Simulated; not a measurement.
# TaN: response to strain, part 2 of 2

TaN is deformed so: equal xx and yy strain of -3 %. What stress and forces result, by LAPW, PAW and all-electron datasets made for the crystal?

DFT PBE; a database cell (COD). «Crystal datasets» are all-electron PAW datasets made for this crystal.

**5. All-electron PAW on datasets made for the crystal**

input.yaml reads:

```yaml
crystal:
  lattice:
    - [5.0401208409, 0.0, 0.0]
    - [-2.5200604204, 4.3648726863, 0.0]
    - [0.0, 0.0, 2.911]
  atoms:
    - { symbol: Ta, position: [0.3333333333, 0.6666666667, 0.5] }
    - { symbol: Ta, position: [0.6666666667, 0.3333333333, 0.5] }
    - { symbol: Ta, position: [0.0, 0.0, 0.0] }
    - { symbol: "N", position: [0.39285, 0.0, 0.0] }
    - { symbol: "N", position: [0.60715, 0.60715, 0.0] }
    - { symbol: "N", position: [0.0, 0.39285, 0.0] }
kpoints:
  mp_grid: { grid: [6, 6, 9] }
scf:
  occupations: { method: fermi_dirac, width: 0.01 }
hamiltonian:
  xc: pbe
  pseudopotentials: { kind: all_electron, datasets: crystal }
output:
  forces: true
  stress: true
  eigenvalues: true
  efg: { contact_densities: true }
```

Command:

```
$ dft run input.yaml --threads 2 --pin off --max-ram 6144MiB --backend cpu --events-out ev --progress --plain --runs-dir out
```

The log of the run:

```text
hamiltonian.pseudopotentials.datasets: crystal makes datasets for this crystal and solves the spheres of its atoms anew in each pass: cutoff 540.0 eV, the density's 2160.0 eV; for an error of 0.50 meV an atom under PBE, 3.0 meV for the cell; an energy difference from a run of another recipe may be off by several times the error for the cell, under r2SCAN by more, where some 0.1 meV an atom stays at smaller errors; N in spheres of 0.804 Å, 5 of its electrons in bands; Ta in spheres of 1.169 Å, 27 of its electrons in bands
band count auto-derived: 64 (N_el = 96.0; filled up to band 48; 58 by the electrons, moments and atoms)
Ta: output.efg is read without spin–orbit coupling, which moves field gradients at and beside such atoms by some per cent and up to a factor of two; PAW files take it under magnetization.noncollinear and magnetization.spin_orbit
Engine: dft
Pseudopotentials: kind: all_electron
Pseudopotential: Ta, paw, valence charge 27, recommended cutoff 540 eV (normal), Koelling and Harmon's equation, gaussian nucleus
Pseudopotential: N, paw, valence charge 5, recommended cutoff 540 eV (normal), Koelling and Harmon's equation, gaussian nucleus
Functional definition: PBE
  parameter kappa = 0.804
  parameter beta = 0.06672455060314922
  exchange = pbe_x(kappa = kappa, mu = beta*pi^2/3)
  correlation = pbe_c(beta = beta)
Crystal: 6 atoms, lattice volume = 64.041 Å³
Basis set: ecut = 540 eV, 1823 PW (Γ), exchange–correlation on 80×80×48 points (8 copies of the dense FFT grid, shifted against one another)
Bands: 64, of which v1, the nominal top of the filled ones, is band 48 counted from 1 (47 counted from 0)
Symmetry: 12 space group operations
Space group: P-62m (ITA 189), of the structure as read, at distance tolerance 4.0e-5 Å
k-points: 35 of 324 (time reversal used)
Non-local potential: Ta, projectors of the file, l = 0: 2, l = 1: 2, l = 2: 1, l = 3: 2
Non-local potential: N, projectors of the file, l = 0: 1, l = 1: 1
PAW form: soft (Blöchl's): semilocal exchange-correlation on the pseudo side does not see the compensation charge
PAW one-centre angular grid: Ta, 590 points (default); XC on its mesh's 1769 points in the sphere
PAW one-centre angular grid: N, 110 points (default); XC on its mesh's 1883 points in the sphere
Initial density: superposition of atomic densities (neutral atoms: chi_scale 0, normalization atom)
Initial wavefunctions: pseudopotential atomic-orbital guess
Functional: x = pbe(κ = 0.804, μ = 0.2195149727645171), c = pbe(β = 0.06672455060314922)
iter 1 solved again at ethr=3.77e-2 eV; its pass at ethr=1.00e-1 eV (dr2=3.62e1 eV) is discarded
SCF iter   1: F=—  HF=-1278193.675619 eV  |F-HF|=—  |Δ(HF+E_count)|=         —  Δρ=2.22e-1  dr2=3.55e1  ethr=3.77e-2  ⟨swp⟩=2.0  Hψ=10613  notcnv=0
preconditioner: auto → Resta (q_TF=auto, 2.919 Å⁻¹)  ε∞=4.5  [insulator: Δε(μ)=0.096 eV  Ē_g=23.632 eV  σ=0.010 eV  W_gap=0.92  n_scr=32 (ndim 8)  ℏωp=44.0 eV  f_vac=0.000  D(μ)=0.57/eV (n_scr^D=0)  ε∞_Penn≈4.5]
iter 2 solved again at ethr=1.42e-3 eV; its pass at ethr=3.70e-2 eV (dr2=1.36e0 eV) is discarded
SCF iter   2: F=—  HF=-1278184.625928 eV  |F-HF|=—  |Δ(HF+E_count)|=    9.05e0  Δρ=5.51e-2  dr2=1.36e0  ethr=1.42e-3  ⟨swp⟩=2.2  Hψ=9811  notcnv=0  defer=1
SCF iter   3: F=—  HF=-1278184.243748 eV  |F-HF|=—  |Δ(HF+E_count)|=   3.82e-1  Δρ=3.16e-2  dr2=3.07e-1  ethr=1.42e-3  ⟨swp⟩=3.1  Hψ=4811  notcnv=0
SCF iter   4: F=—  HF=-1278184.215129 eV  |F-HF|=—  |Δ(HF+E_count)|=   2.86e-2  Δρ=1.26e-2  dr2=3.76e-2  ethr=3.19e-4  ⟨swp⟩=3.1  Hψ=5503  notcnv=0  defer=1
SCF iter   5: F=—  HF=-1278184.210753 eV  |F-HF|=—  |Δ(HF+E_count)|=   4.38e-3  Δρ=2.81e-3  dr2=2.37e-3  ethr=3.91e-5  ⟨swp⟩=2.7  Hψ=5216  notcnv=0
SCF iter   6: F=—  HF=-1278184.213069 eV  |F-HF|=—  |Δ(HF+E_count)|=   2.32e-3  Δρ=5.79e-4  dr2=1.51e-4  ethr=2.47e-6  ⟨swp⟩=2.9  Hψ=4554  notcnv=0  defer=3
SCF iter   7: F=—  HF=-1278184.213103 eV  |F-HF|=—  |Δ(HF+E_count)|=   3.46e-5  Δρ=1.64e-4  dr2=1.13e-5  ethr=1.57e-7  ⟨swp⟩=3.0  Hψ=4814  notcnv=0
SCF iter   8: F=—  HF=-1278184.213100 eV  |F-HF|=—  |Δ(HF+E_count)|=   3.75e-6  Δρ=5.81e-5  dr2=2.01e-6  ethr=1.18e-8  ⟨swp⟩=3.0  Hψ=4132  notcnv=0
SCF iter   9: F=—  HF=-1278184.213100 eV  |F-HF|=—  |Δ(HF+E_count)|=   1.18e-7  Δρ=1.31e-5  dr2=1.03e-7  ethr=2.10e-9  ⟨swp⟩=3.0  Hψ=4488  notcnv=0
SCF iter  10: F=-1278184.213100 eV  HF=-1278184.213100 eV  |F-HF|=7.52e-8  |Δ(HF+E_count)|=   1.44e-8  Δρ=6.76e-6  dr2=5.56e-8  ethr=1.07e-10  ⟨swp⟩=3.0  Hψ=5173  notcnv=0
SCF 1 converged in 10 iterations: F = -1278184.213099 eV  dr2 = 5.56e-8
  Residual-converged pass: ⟨swp⟩=2.0  Hψ=2965  notcnv=0  max |occ|·‖R‖ = 6.5e-6 eV (tolerance 6.7e-6 eV)  dr2=5.57e-8  dr2_onsite=8.28e-8  max |Δocc| = 1.1e-12
SCF converged after 10 iterations
Free energy (F): -1278184.213099 eV
Harris-Foulkes:  -1278184.213100 eV  (|F-HF|=7.52e-8)
Internal energy: -1278184.213013 eV  (E = F + TS)
E sigma→0 (E₀):  -1278184.213056 eV
Entropy (-TS):   -0.000086 eV (-0.014 meV/atom)
Past the cutoff: the bands carry plane waves up to 1.75 times it, of which those up to 1.5 times it add -0.000272 eV an atom, each by itself; the spheres take 0.000120 eV an atom off the energy for waves past 1.75 times it
By the cutoff:   a pressure is off by up to 0.006 GPa (1.2 times the spheres' own share and the shells' term, over an atom's volume, and 0.004 GPa: a bound that held against runs at twice the plane waves)
Past the cutoffs: a stress includes 0.0018 GPa for waves and charges beyond them, in addition to the slope of what the spheres take
In the spheres:  the bands' charges fall short by 2.4e-6 e at most (sound up to 1e-3)
Fermi energy:    26.276802 eV
--- Per-component energies (eV) ---
  The terms above E_closure are by the made datasets' own strengths, without shells solved beside the bands.
--- Forces (eV/Å), atoms counted from 1 ---
  atom   1  Ta     0.00000000    -0.00000000     0.00000000
  atom   2  Ta    -0.00000000     0.00000000     0.00000000
  atom   3  Ta    -0.00000000     0.00000000     0.00000000
  atom   4  N      0.55444979    -0.00000000     0.00000000
  atom   5  N     -0.27722490    -0.48016761     0.00000000
  atom   6  N     -0.27722490     0.48016761     0.00000000
  max |Σ_I F_I| component: 2.22e-16 eV/Å
--- Stress (GPa, compression-positive) ---
       32.890329      -0.000000       0.000000
       -0.000000      32.890329       0.000000
        0.000000       0.000000      17.190321
  P = ⅓ Tr σ = 27.6570 GPa (276.570 kbar)
--- PAW observables at the nuclei: V_zz in 10²¹ V/m², potentials from the cell's mean, atoms counted from 1 ---
  atom   1  Ta V_zz =   -18.022349   η = 0.0000   by run symmetry: allowed
            electrostatic potential = -14501.056189 V   contact ρ = 8150587.413751 e/Å³
  atom   2  Ta V_zz =   -18.022349   η = 0.0000   by run symmetry: allowed
            electrostatic potential = -14501.056189 V   contact ρ = 8150587.413751 e/Å³
  atom   3  Ta V_zz =   +19.266730   η = 0.0000   by run symmetry: allowed
            electrostatic potential = -14501.638534 V   contact ρ = 8150647.647805 e/Å³
  atom   4  N  V_zz =    -1.580903   η = 0.6567   by run symmetry: allowed
            electrostatic potential = -530.462495 V   contact ρ = 1414.149685 e/Å³
  atom   5  N  V_zz =    -1.580903   η = 0.6567   by run symmetry: allowed
            electrostatic potential = -530.462495 V   contact ρ = 1414.149684 e/Å³
  atom   6  N  V_zz =    -1.580903   η = 0.6567   by run symmetry: allowed
            electrostatic potential = -530.462495 V   contact ρ = 1414.149684 e/Å³
--- Band table (eV; the first three rows and the last of 35) ---
  k-point 0: bands = ["-42.9018", "-42.8345", "-42.2734", "-9.8538", "-9.8538", "-9.4317", "-9.4317", "-9.2686", "-9.1136", "-8.9652", "-8.9652", "-8.3697", "5.3428", "5.3459", "5.3459", "5.3704", "5.3734", "5.3734", "5.3773", "5.3773", "5.3880", "5.3880", "5.4136", "5.4157", "5.4192", "5.4377", "5.8914", "5.9533", "5.9727", "5.9727", "5.9728", "5.9728", "6.0311", "7.5897", "10.6389", "10.6389", "16.5973", "19.6192", "19.6213", "19.6213", "20.0414", "20.0414", "21.1974", "21.1974", "21.8105", "22.7299", "24.6413", "25.4406", "25.4406", "26.6882", "26.6882", "28.2930", "28.2930", "28.8262", "29.5518", "29.7585", "29.7585", "32.0098"]
  k-point 1: bands = ["-42.8963", "-42.8293", "-42.2688", "-9.8346", "-9.8346", "-9.4094", "-9.4094", "-9.3815", "-9.2119", "-8.9679", "-8.9679", "-8.4529", "5.3471", "5.3471", "5.3474", "5.3710", "5.3722", "5.3722", "5.3829", "5.3829", "5.3864", "5.3864", "5.4074", "5.4159", "5.4193", "5.4315", "5.8959", "5.9536", "5.9718", "5.9718", "5.9757", "5.9757", "6.0251", "7.8326", "10.5479", "10.5479", "17.0190", "19.2703", "19.2703", "19.7870", "20.1416", "20.1416", "21.1147", "21.1147", "21.1735", "23.2446", "24.8095", "24.8095", "25.1777", "27.5103", "27.5103", "28.3509", "28.3509", "29.0078", "29.7597", "29.8070", "29.8070", "31.9071"]
  k-point 2: bands = ["-42.8824", "-42.8161", "-42.2573", "-9.7856", "-9.7856", "-9.6583", "-9.4545", "-9.3485", "-9.3485", "-8.9789", "-8.9789", "-8.6587", "5.3448", "5.3448", "5.3560", "5.3724", "5.3766", "5.3766", "5.3834", "5.3834", "5.3922", "5.3948", "5.3948", "5.4161", "5.4173", "5.4196", "5.9041", "5.9543", "5.9695", "5.9695", "5.9832", "5.9832", "6.0107", "8.4817", "10.3117", "10.3117", "18.1462", "18.7330", "18.7330", "19.3044", "19.9972", "19.9972", "20.9116", "20.9740", "20.9740", "24.2806", "24.2806", "24.5146", "26.4647", "28.0015", "28.0015", "28.5366", "28.5366", "29.5257", "30.3183", "30.3819", "30.3819", "31.6324"]
  k-point 34: bands = ["-42.8237", "-42.8237", "-42.2355", "-10.0474", "-10.0474", "-9.7849", "-9.4439", "-9.4439", "-9.1181", "-9.0172", "-9.0172", "-8.9912", "5.3166", "5.3450", "5.3450", "5.3830", "5.3876", "5.3876", "5.3903", "5.3903", "5.3945", "5.3945", "5.4009", "5.4148", "5.4148", "5.4192", "5.9078", "5.9553", "5.9647", "5.9647", "5.9872", "5.9963", "5.9963", "9.4768", "10.2360", "10.2360", "17.8713", "17.8713", "18.7400", "18.7400", "18.7941", "19.5963", "19.7162", "22.1665", "22.1665", "23.7449", "23.7449", "24.4593", "28.7879", "28.7879", "29.2707", "29.4960", "29.4960", "30.3709", "30.5102", "30.5102", "31.9827", "33.0451"]
```

It took 73 s on 2 threads of Arm Neoverse V1, shared host; peak memory 1.4 GiB.

Result: pressure 27.66 GPa; no gap; largest force 0.554 eV/Å; Vzz Ta1 -18.02 (η = 0.00), Ta3 19.27 (η = 0.00), N4 -1.58 (η = 0.66) (10²¹ V/m²).

**6. Stress and forces compared**

Stress (GPa, compression positive):

```tsv
method	xx	yy	zz	yz	xz	xy
LAPW	32.89	32.89	17.19	0.00	0.00	0.00
PAW	33.06	33.06	17.26	0.00	0.00	0.00
crystal datasets	32.89	32.89	17.19	0.00	0.00	0.00
```

Forces (eV/Å):

```tsv
atom	LAPW x	LAPW y	LAPW z	PAW x	PAW y	PAW z	crystal datasets x	crystal datasets y	crystal datasets z
Ta1	0.000	0.000	0.000	0.000	0.000	0.000	0.000	0.000	0.000
Ta2	0.000	0.000	0.000	0.000	0.000	0.000	0.000	0.000	0.000
Ta3	0.000	0.000	0.000	0.000	0.000	0.000	0.000	0.000	0.000
N4	0.554	0.000	0.000	0.575	0.000	0.000	0.554	0.000	0.000
N5	-0.277	-0.480	0.000	-0.287	-0.498	0.000	-0.277	-0.480	0.000
N6	-0.277	0.480	0.000	-0.287	0.498	0.000	-0.277	0.480	0.000
```

```
          method  pressure (GPa)  largest force (eV/Å)  Vzz Ta1 (10²¹ V/m²)  Vzz Ta3 (10²¹ V/m²)  Vzz N4 (10²¹ V/m²)  SCF cycles, all passes
            LAPW           27.66                 0.554                    –                    –                   –                      11
             PAW           27.80                 0.575               -19.93                22.74               -1.62                       7
crystal datasets           27.66                 0.554               -18.02                19.27               -1.58                      10
```

**7. Outcome**

This closing draws on all 2 parts.

```
                                 quantity                                              value
                                 pressure  LAPW 27.66, PAW 27.80, crystal datasets 27.66 GPa
largest shear or deviatoric stress (LAPW)                                          10.47 GPa
```

In words: The largest part of the stress beyond the pressure is 10.47 GPa in size, in the zz component; the atoms are carried along and not relaxed. No run of the undeformed cell stands beside it, so the pressure holds what the given cell had before the change. PAW: stress within 0.17 GPa of LAPW, forces within 20 meV/Å. Crystal datasets: stress within 0.01 GPa of LAPW, forces within 1 meV/Å. Spin-orbit coupling is left out, though the cell holds Ta; in elements this heavy it can shift bands and gaps by tenths of an eV.
